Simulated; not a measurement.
**RuCl2: what a guessed cell relaxes into**

Where does this trial cell of RuCl2 go when cell and atoms are let free?

Method: DFT PBE, scalar-relativistic, plane waves, PAW.

## 1. The starting structure

It takes space group Fd-3m (No. 227, cubic). The conventional cell has a = 8.461 Å, b = 8.461 Å, c = 8.461 Å, α = 90.00°, β = 90.00°, γ = 90.00°. Around Ru (site symmetry -43m) lie 12 Cl at 3.51 Å and 4 Ru at 3.66 Å. Cl (site symmetry -3m) is surrounded by 6 Cl at 2.99 Å and 6 Ru at 3.51 Å.

Structure file:

```
Ru Cl
1.0
     0.00000    4.23063    4.23063
     4.23063    0.00000    4.23063
     4.23063    4.23063    0.00000
Ru Cl
2 4
Direct
  0.25000 0.25000 0.25000
  0.00000 0.00000 0.00000
  0.62500 0.62500 0.62500
  0.12500 0.62500 0.62500
  0.62500 0.12500 0.62500
  0.62500 0.62500 0.12500
```

Recipe of the guess: species swapped into a database cell of YFe2 (Fd-3m, No. 227), with Ru on the Y sites and Cl on the Fe sites. The dimensions are guesses.

## 2. The guess as it stands, on a coarse mesh

input.yaml

```yaml
crystal:
  lattice:
    - [0.0, 4.23062528, 4.23062528]
    - [4.23062528, 0.0, 4.23062528]
    - [4.23062528, 4.23062528, 0.0]
  atoms:
    - { symbol: Ru, position: [0.25, 0.25, 0.25], spin: 1.0 }
    - { symbol: Ru, position: [0.0, 0.0, 0.0], spin: 1.0 }
    - { symbol: Cl, position: [0.625, 0.625, 0.625] }
    - { symbol: Cl, position: [0.125, 0.625, 0.625] }
    - { symbol: Cl, position: [0.625, 0.125, 0.625] }
    - { symbol: Cl, position: [0.625, 0.625, 0.125] }
basis:
  ecutwfc: 420
kpoints:
  mp_grid: { grid: [4, 4, 4] }
hamiltonian:
  xc: pbe
scf:
  occupations: { method: gaussian, width: 0.1 }
  lower_state_search: "off"
output:
  forces: true
  stress: true
  eigenvalues: true
  populations: true
magnetization:
  spin_polarized: true
```

Started as:

```bash
$ dft run input.yaml --threads 1 --pin off --max-ram 2560MiB --backend cpu --events-out ev --progress --plain --runs-dir out
```

Log:

```text
Warning: RAYON_NUM_THREADS=1 ignored (pool sized by the plan → 1); use --threads N
Engine: dft, x86_64-unknown-linux-gnu
Pseudopotentials: kind: paw
Pseudopotential: Ru, paw, valence charge 16, recommended cutoff 420 eV (normal), Ru.paw
Pseudopotential: Cl, paw, valence charge 7, recommended cutoff 420 eV (normal), Cl.paw
Functional definition: PBE
  parameter kappa = 0.804
  parameter beta = 0.06672455060314922
  exchange = pbe_x(kappa = kappa, mu = beta*pi^2/3)
  correlation = pbe_c(beta = beta)
Crystal: 6 atoms, lattice volume = 151.441 Å³
Basis set: ecut = 420 eV, 2891 PW (Γ), exchange–correlation on 80×80×80 points (8 copies of the dense FFT grid, shifted against one another)
Bands: 38, of which v1, the nominal top of the filled ones, is band 30 counted from 1 (29 counted from 0)
Symmetry: 48 space group operations
Space group: Fd-3m (ITA 227), of the structure as read, at distance tolerance 5.3e-5 Å
Magnetic group: BNS 227.128 (UNI 1630), of the structure as read, at distance tolerance 5.3e-5 Å
k-points: 8 of 64
Non-local potential: Ru, projectors of the file, l = 0: 3, l = 1: 2, l = 2: 2, l = 3: 1
Non-local potential: Cl, projectors of the file, l = 0: 2, l = 1: 2, l = 2: 2
PAW form: soft (Blöchl's): semilocal exchange-correlation on the pseudo side does not see the compensation charge
PAW one-centre angular grid: Ru, 590 points (default); XC on 64 Gauss nodes
PAW one-centre angular grid: Cl, 110 points (default); XC on 64 Gauss nodes
Initial density: superposition of atomic densities (chi_scale 0.1, normalization cell, long waves kept (reshape's long-wave potential 0.03 eV rms))
Starting moments: Σ|m| = 2 μB on 2 of 6 sites
Initial wavefunctions: pseudopotential atomic-orbital guess
Functional: x = pbe(κ = 0.804, μ = 0.2195149727645171), c = pbe(β = 0.06672455060314922)
SCF iter   1: F=—  HF=-16064.222585 eV  |F-HF|=—  |Δ(HF+E_count)|=         —  Δρ=4.40e-2 (↑4.40e-2 ↓1.93e-2)  dr2=6.14e0  dr2_m=9.52e-1  M=4.525 μB ∫|m|=4.631 μB  β_m=1.00  ethr=3.10e-3  ⟨swp⟩=5.5  Hψ=2005  notcnv=0
preconditioner: auto → Kerker (q_TF=auto, 2.338 Å⁻¹)  [metal: Δε(μ)=0.008 eV  Ē_g=5.851 eV  σ=0.100 eV  W_gap=0.05  n_scr=26 (ndim 8)  ℏωp=20.0 eV  f_vac=0.000  D(μ)=17.76/eV (n_scr^D=258)]
spin=Collinear: Kerker preconditioning applied to the charge; magnetization (m = ρ↑ − ρ↓) channel mixes plain (no charge-response kernel on spin).
SCF iter   2: F=—  HF=-16065.681572 eV  |F-HF|=—  |Δ(HF+E_count)|=    1.46e0  Δρ=6.17e-2 (↑2.38e-2 ↓6.17e-2)  dr2=1.39e1  dr2_m=1.91e0  M=7.998 μB ∫|m|=7.998 μB  β_m=1.00  ethr=3.10e-3  ⟨swp⟩=2.5  Hψ=1112  notcnv=0  defer=12
SCF iter   3: F=—  HF=-16065.769318 eV  |F-HF|=—  |Δ(HF+E_count)|=   8.77e-2  Δρ=2.86e-2 (↑2.31e-2 ↓2.86e-2)  dr2=1.23e1  dr2_m=1.89e-2  M=8.328 μB ∫|m|=8.329 μB  β_m=1.00  ethr=3.10e-3  ⟨swp⟩=2.1  Hψ=823  notcnv=0  defer=20
SCF iter   4: F=—  HF=-16065.636492 eV  |F-HF|=—  |Δ(HF+E_count)|=   1.33e-1  Δρ=2.30e-2 (↑2.30e-2 ↓2.20e-2)  dr2=9.67e0  dr2_m=8.50e-4  M=8.260 μB ∫|m|=8.262 μB  β_m=0.30  ethr=3.10e-3  ⟨swp⟩=1.2  Hψ=663  notcnv=0  defer=15
SCF iter   5: F=—  HF=-16065.313497 eV  |F-HF|=—  |Δ(HF+E_count)|=   3.23e-1  Δρ=1.85e-2 (↑1.85e-2 ↓1.12e-2)  dr2=5.79e-1  dr2_m=2.23e-1  M=6.957 μB ∫|m|=6.986 μB  β_m=0.30  ethr=3.10e-3  ⟨swp⟩=1.5  Hψ=679  notcnv=0  defer=17
SCF iter   6: F=—  HF=-16072.571436 eV  |F-HF|=—  |Δ(HF+E_count)|=    7.26e0  Δρ=1.60e-1 (↑4.91e-2 ↓1.60e-1)  dr2=1.47e2  dr2_m=7.90e0  M=1.568 μB ∫|m|=1.589 μB  β_m=0.30  ethr=9.65e-4  ⟨swp⟩=3.1  Hψ=1437  notcnv=0  defer=18
SCF iter   7: F=—  HF=-16065.668207 eV  |F-HF|=—  |Δ(HF+E_count)|=    6.90e0  Δρ=1.89e-2 (↑1.85e-2 ↓1.89e-2)  dr2=5.79e0  dr2_m=1.61e-2  M=5.336 μB ∫|m|=5.369 μB  β_m=1.00  ethr=9.65e-4  ⟨swp⟩=3.1  Hψ=1299  notcnv=0  defer=35
SCF iter   8: F=—  HF=-16065.528714 eV  |F-HF|=—  |Δ(HF+E_count)|=   1.39e-1  Δρ=1.78e-2 (↑1.78e-2 ↓1.01e-2)  dr2=2.77e0  dr2_m=6.16e-2  M=5.506 μB ∫|m|=5.625 μB  β_m=1.00  ethr=9.65e-4  ⟨swp⟩=2.9  Hψ=816  notcnv=0  defer=7
SCF iter   9: F=—  HF=-16065.591170 eV  |F-HF|=—  |Δ(HF+E_count)|=   6.25e-2  Δρ=1.40e-2 (↑1.40e-2 ↓9.74e-3)  dr2=2.08e0  dr2_m=2.37e-2  M=5.528 μB ∫|m|=5.776 μB  β_m=1.00  ethr=9.65e-4  ⟨swp⟩=1.5  Hψ=644  notcnv=0  defer=7
SCF iter  10: F=—  HF=-16065.667743 eV  |F-HF|=—  |Δ(HF+E_count)|=   7.66e-2  Δρ=1.27e-2 (↑1.27e-2 ↓1.06e-2)  dr2=2.38e0  dr2_m=7.03e-3  M=5.464 μB ∫|m|=5.777 μB  β_m=1.00  ethr=9.65e-4  ⟨swp⟩=1.1  Hψ=605  notcnv=0  defer=7
SCF iter  11: F=—  HF=-16065.549146 eV  |F-HF|=—  |Δ(HF+E_count)|=   1.19e-1  Δρ=1.13e-2 (↑1.13e-2 ↓8.17e-3)  dr2=9.03e-2  dr2_m=9.39e-2  M=5.671 μB ∫|m|=6.386 μB  β_m=1.00  ethr=9.65e-4  ⟨swp⟩=1.5  Hψ=664  notcnv=0  defer=7
SCF iter  12: F=—  HF=-16065.605513 eV  |F-HF|=—  |Δ(HF+E_count)|=   5.64e-2  Δρ=4.12e-3 (↑4.12e-3 ↓2.79e-3)  dr2=1.01e-2  dr2_m=1.50e-2  M=5.569 μB ∫|m|=6.729 μB  β_m=1.00  ethr=1.50e-4  ⟨swp⟩=1.4  Hψ=738  notcnv=0  defer=7
SCF iter  13: F=—  HF=-16065.639332 eV  |F-HF|=—  |Δ(HF+E_count)|=   3.38e-2  Δρ=3.71e-3 (↑3.71e-3 ↓2.78e-3)  dr2=1.36e-1  dr2_m=2.94e-3  M=5.386 μB ∫|m|=6.761 μB  β_m=0.30  ethr=1.68e-5  ⟨swp⟩=2.2  Hψ=938  notcnv=0  defer=7
Mixer restart at iter 13: flushing history
spin-set hold released at iteration 13 (site moments contracting): the magnetisation degrees of freedom join the quasi-Newton model from the next iteration; the mixer history was flushed
SCF iter  14: F=—  HF=-16065.640497 eV  |F-HF|=—  |Δ(HF+E_count)|=   1.17e-3  Δρ=4.08e-3 (↑1.87e-3 ↓4.08e-3)  dr2=2.34e-2  dr2_m=9.64e-3  M=5.483 μB ∫|m|=7.047 μB  β_m=0.29  ethr=1.68e-5  ⟨swp⟩=2.4  Hψ=999  notcnv=0  defer=7
SCF iter  15: F=—  HF=-16065.644347 eV  |F-HF|=—  |Δ(HF+E_count)|=   3.85e-3  Δρ=2.11e-3 (↑1.93e-3 ↓2.11e-3)  dr2=1.81e-3  dr2_m=4.73e-3  M=5.432 μB ∫|m|=7.017 μB  β_m=0.08  ethr=1.68e-5  ⟨swp⟩=1.7  Hψ=722  notcnv=0  defer=7
SCF iter  16: F=—  HF=-16065.646521 eV  |F-HF|=—  |Δ(HF+E_count)|=   2.17e-3  Δρ=1.87e-3 (↑1.87e-3 ↓1.68e-3)  dr2=1.30e-3  dr2_m=3.74e-3  M=5.408 μB ∫|m|=7.029 μB  β_m=0.26  ethr=3.02e-6  ⟨swp⟩=1.0  Hψ=590  notcnv=0  defer=7
SCF iter  17: F=—  HF=-16065.654461 eV  |F-HF|=—  |Δ(HF+E_count)|=   7.94e-3  Δρ=1.56e-3 (↑1.56e-3 ↓9.08e-4)  dr2=2.61e-3  dr2_m=1.95e-3  M=5.266 μB ∫|m|=7.154 μB  β_m=0.14  ethr=2.16e-6  ⟨swp⟩=2.0  Hψ=1005  notcnv=0  defer=7
SCF iter  18: F=—  HF=-16065.659351 eV  |F-HF|=—  |Δ(HF+E_count)|=   4.89e-3  Δρ=1.67e-3 (↑1.67e-3 ↓1.24e-3)  dr2=7.36e-3  dr2_m=2.27e-3  M=5.115 μB ∫|m|=7.295 μB  β_m=0.79  ethr=2.16e-6  ⟨swp⟩=2.0  Hψ=994  notcnv=0  defer=7
SCF iter  19: F=—  HF=-16065.660290 eV  |F-HF|=—  |Δ(HF+E_count)|=   9.39e-4  Δρ=3.71e-3 (↑6.22e-4 ↓3.71e-3)  dr2=6.40e-2  dr2_m=4.29e-3  M=4.741 μB ∫|m|=7.517 μB  β_m=0.90  ethr=2.16e-6  ⟨swp⟩=3.1  Hψ=1218  notcnv=0  defer=12  recentre
SCF iter  20: F=—  HF=-16065.660574 eV  |F-HF|=—  |Δ(HF+E_count)|=   2.84e-4  Δρ=3.47e-4 (↑3.47e-4 ↓3.06e-4)  dr2=3.89e-5  dr2_m=1.39e-4  M=4.999 μB ∫|m|=7.464 μB  β_m=0.95  ethr=2.16e-6  ⟨swp⟩=2.0  Hψ=1015  notcnv=0  defer=18
SCF iter  21: F=—  HF=-16065.660786 eV  |F-HF|=—  |Δ(HF+E_count)|=   2.12e-4  Δρ=1.47e-4 (↑1.46e-4 ↓1.47e-4)  dr2=6.86e-6  dr2_m=2.91e-5  M=5.045 μB ∫|m|=7.421 μB  β_m=0.97  ethr=6.48e-8  ⟨swp⟩=3.1  Hψ=1247  notcnv=0  defer=18
SCF iter  22: F=—  HF=-16065.660817 eV  |F-HF|=—  |Δ(HF+E_count)|=   3.10e-5  Δρ=5.80e-5 (↑3.30e-5 ↓5.80e-5)  dr2=7.48e-6  dr2_m=2.53e-6  M=5.025 μB ∫|m|=7.440 μB  β_m=0.91  ethr=1.14e-8  ⟨swp⟩=3.1  Hψ=1180  notcnv=0  defer=18
SCF iter  23: F=—  HF=-16065.660820 eV  |F-HF|=—  |Δ(HF+E_count)|=   3.08e-6  Δρ=3.20e-5 (↑2.27e-5 ↓3.20e-5)  dr2=1.04e-6  dr2_m=9.91e-7  M=5.028 μB ∫|m|=7.438 μB  β_m=0.96  ethr=1.14e-8  ⟨swp⟩=1.6  Hψ=683  notcnv=0  defer=18
SCF iter  24: F=-16065.660822 eV  HF=-16065.660822 eV  |F-HF|=2.35e-8  |Δ(HF+E_count)|=   1.88e-6  Δρ=3.77e-6 (↑1.65e-6 ↓3.77e-6)  dr2=3.67e-8  dr2_m=8.73e-9  M=5.031 μB ∫|m|=7.436 μB  ethr=1.67e-10  ⟨swp⟩=5.6  Hψ=2604  notcnv=0
SCF 1 converged in 24 iterations: F = -16065.660822 eV  dr2 = 3.67e-8
SCF converged after 24 iterations
Magnetization: 5.0314 μB (32.5157 up, 27.4843 down)
Absolute magnetization: 7.4351 μB (∫|ρ↑−ρ↓|, with the PAW one-centre terms)
Spin contamination: 1.3422 ħ² per cell (⟨S²⟩ above its minimum at these occupations)
Per-site moments (μB) at R_I (Å): [(3.0266170976884763, 1.446987782867576), (3.026617097688477, 1.4469877828675761), (-0.2847531270041357, 1.233995327460735), (-0.2847531270041363, 1.233995327460735), (-0.2847531270041359, 1.233995327460735), (-0.284753127004136, 1.233995327460735)]
Free energy (F): -16065.660822 eV
Harris-Foulkes:  -16065.660822 eV  (|F-HF|=2.35e-8)
Internal energy: -16065.622602 eV  (E = F + TS)
E sigma→0 (E₀):  -16065.641712 eV
Entropy (-TS):   -0.038220 eV (-6.370 meV/atom)
Fermi energy:    5.449162 eV
--- Per-component energies (eV) ---
  E_band       = -658.507558
  E_kinetic    = 1657.187623
  E_local      = -5267.926421  (includes V_loc(G=0)·N_el)
  E_nonlocal   = 819.377971
  E_hartree    = 1758.005860
  E_xc         = -793.106038
  E_vxc        = -943.683313  (∫ρ·V_xc dr)
  E_paw        = -9564.650875  (= ΣΔE_a)
  E_vpaw       = -439.468449  (= ΣTr[D̂ρ^β])
  E_aug_tail   = 0.000002  (compensation charges beyond the density's cutoff)
  E_ewald      = -4674.510723
  E_smearing   = -0.038220  (= −TS)
  E_closure    = -0.000000  (closes the sum)
  Σ components = -16065.660822   (vs F -16065.660822, Δ=0.00e0)
--- Forces (eV/Å), atoms counted from 1 ---
  atom   1  Ru    -0.00000000    -0.00000000     0.00000000
  atom   2  Ru     0.00000000    -0.00000000     0.00000000
  atom   3  Cl     0.00000000    -0.00000000    -0.00000000
  atom   4  Cl     0.00000000     0.00000000     0.00000000
  atom   5  Cl     0.00000000    -0.00000000    -0.00000000
  atom   6  Cl     0.00000000    -0.00000000     0.00000000
  max |Σ_I F_I| component: 1.16e-18 eV/Å
--- Stress (GPa, compression-positive) ---
       -4.061096       0.000000       0.000000
        0.000000      -4.061096       0.000000
       -0.000000      -0.000000      -4.061096
  P = ⅓ Tr σ = -4.0611 GPa (-40.611 kbar)
--- Band table (eV; the first three rows and the last of 16) ---
  k-point 0 ↑: bands = ["-67.9734", "-67.9722", "-38.0547", "-38.0547", "-38.0547", "-38.0465", "-38.0465", "-38.0465", "-9.5927", "-8.0216", "-8.0216", "-8.0216", "0.5670", "1.5037", "1.5037", "1.5037", "1.7444", "1.7444", "3.3164", "3.3164", "3.3164", "3.4252", "3.4252", "4.0177", "4.0177", "4.1220", "4.1220", "4.1220", "4.3061", "4.9741", "4.9741", "4.9741", "5.9784", "5.9784", "5.9784", "9.2545", "9.3359", "9.3359"]
  k-point 1 ↑: bands = ["-67.9733", "-67.9724", "-38.0550", "-38.0550", "-38.0543", "-38.0470", "-38.0462", "-38.0462", "-9.4534", "-8.2358", "-8.0289", "-8.0289", "0.9039", "1.5259", "1.6703", "1.6703", "1.9793", "1.9793", "3.1895", "3.1895", "3.3430", "3.4192", "3.4192", "3.8012", "3.8012", "3.8529", "4.1038", "4.1038", "4.6510", "4.6584", "4.6584", "4.9814", "5.5713", "5.9034", "5.9034", "7.7483", "9.9296", "9.9296"]
  k-point 2 ↑: bands = ["-67.9731", "-67.9725", "-38.0553", "-38.0553", "-38.0538", "-38.0475", "-38.0459", "-38.0459", "-9.2466", "-8.5145", "-8.0363", "-8.0363", "1.0089", "1.8223", "1.8223", "2.1738", "2.4882", "2.4882", "2.8550", "2.8550", "3.2167", "3.4891", "3.4891", "3.5032", "3.5032", "3.7095", "3.7631", "4.1183", "4.1183", "4.2384", "4.2384", "4.9888", "5.8860", "5.8860", "6.6362", "6.9541", "10.5622", "10.7112"]
  k-point 7 ↓: bands = ["-65.9174", "-65.9174", "-35.8594", "-35.8594", "-35.8534", "-35.8534", "-35.8475", "-35.8475", "-9.2103", "-9.2103", "-8.3716", "-8.3716", "1.6625", "1.6625", "1.7423", "1.7423", "2.8970", "2.8970", "3.0371", "3.0371", "4.0668", "4.0668", "4.7265", "4.7265", "4.9462", "4.9462", "5.3352", "5.3352", "5.7087", "5.7087", "6.0491", "6.0491", "6.1492", "6.1492", "8.1841", "8.1841", "10.5503", "10.5503"]
--- Löwdin populations: 6 sites ---
  site symbol       q [e]    m [muB]
     0     Ru     15.3352     3.0863
     1     Ru     15.3352     3.0863
     2     Cl      7.2791    -0.2895
     3     Cl      7.2791    -0.2895
     4     Cl      7.2791    -0.2895
     5     Cl      7.2791    -0.2895
  spilling = 0.003552 (of n_electrons = 60.000000)
```

Wall time 43 s (1 thread of Intel Xeon at 2.50GHz (Skylake/Cascade Lake), shared host); peak memory 0.44 GiB.

Site by site:

```
atom  moment in the atom's sphere (μB)  Löwdin electrons
 Ru1                              3.03             15.34
 Ru2                              3.03             15.34
 Cl3                             -0.28              7.28
 Cl4                             -0.28              7.28
 Cl5                             -0.28              7.28
 Cl6                             -0.28              7.28
```

The Löwdin counts miss 0.21 of the 60 electrons, which the atomic orbitals do not span, so they are no charges.

The probe gives pressure -4.1 GPa, largest force 0.00 eV/Å, gap on this mesh none (metal). A cheap, loose relaxation comes first.

(Part 1 of 4 ends here.)
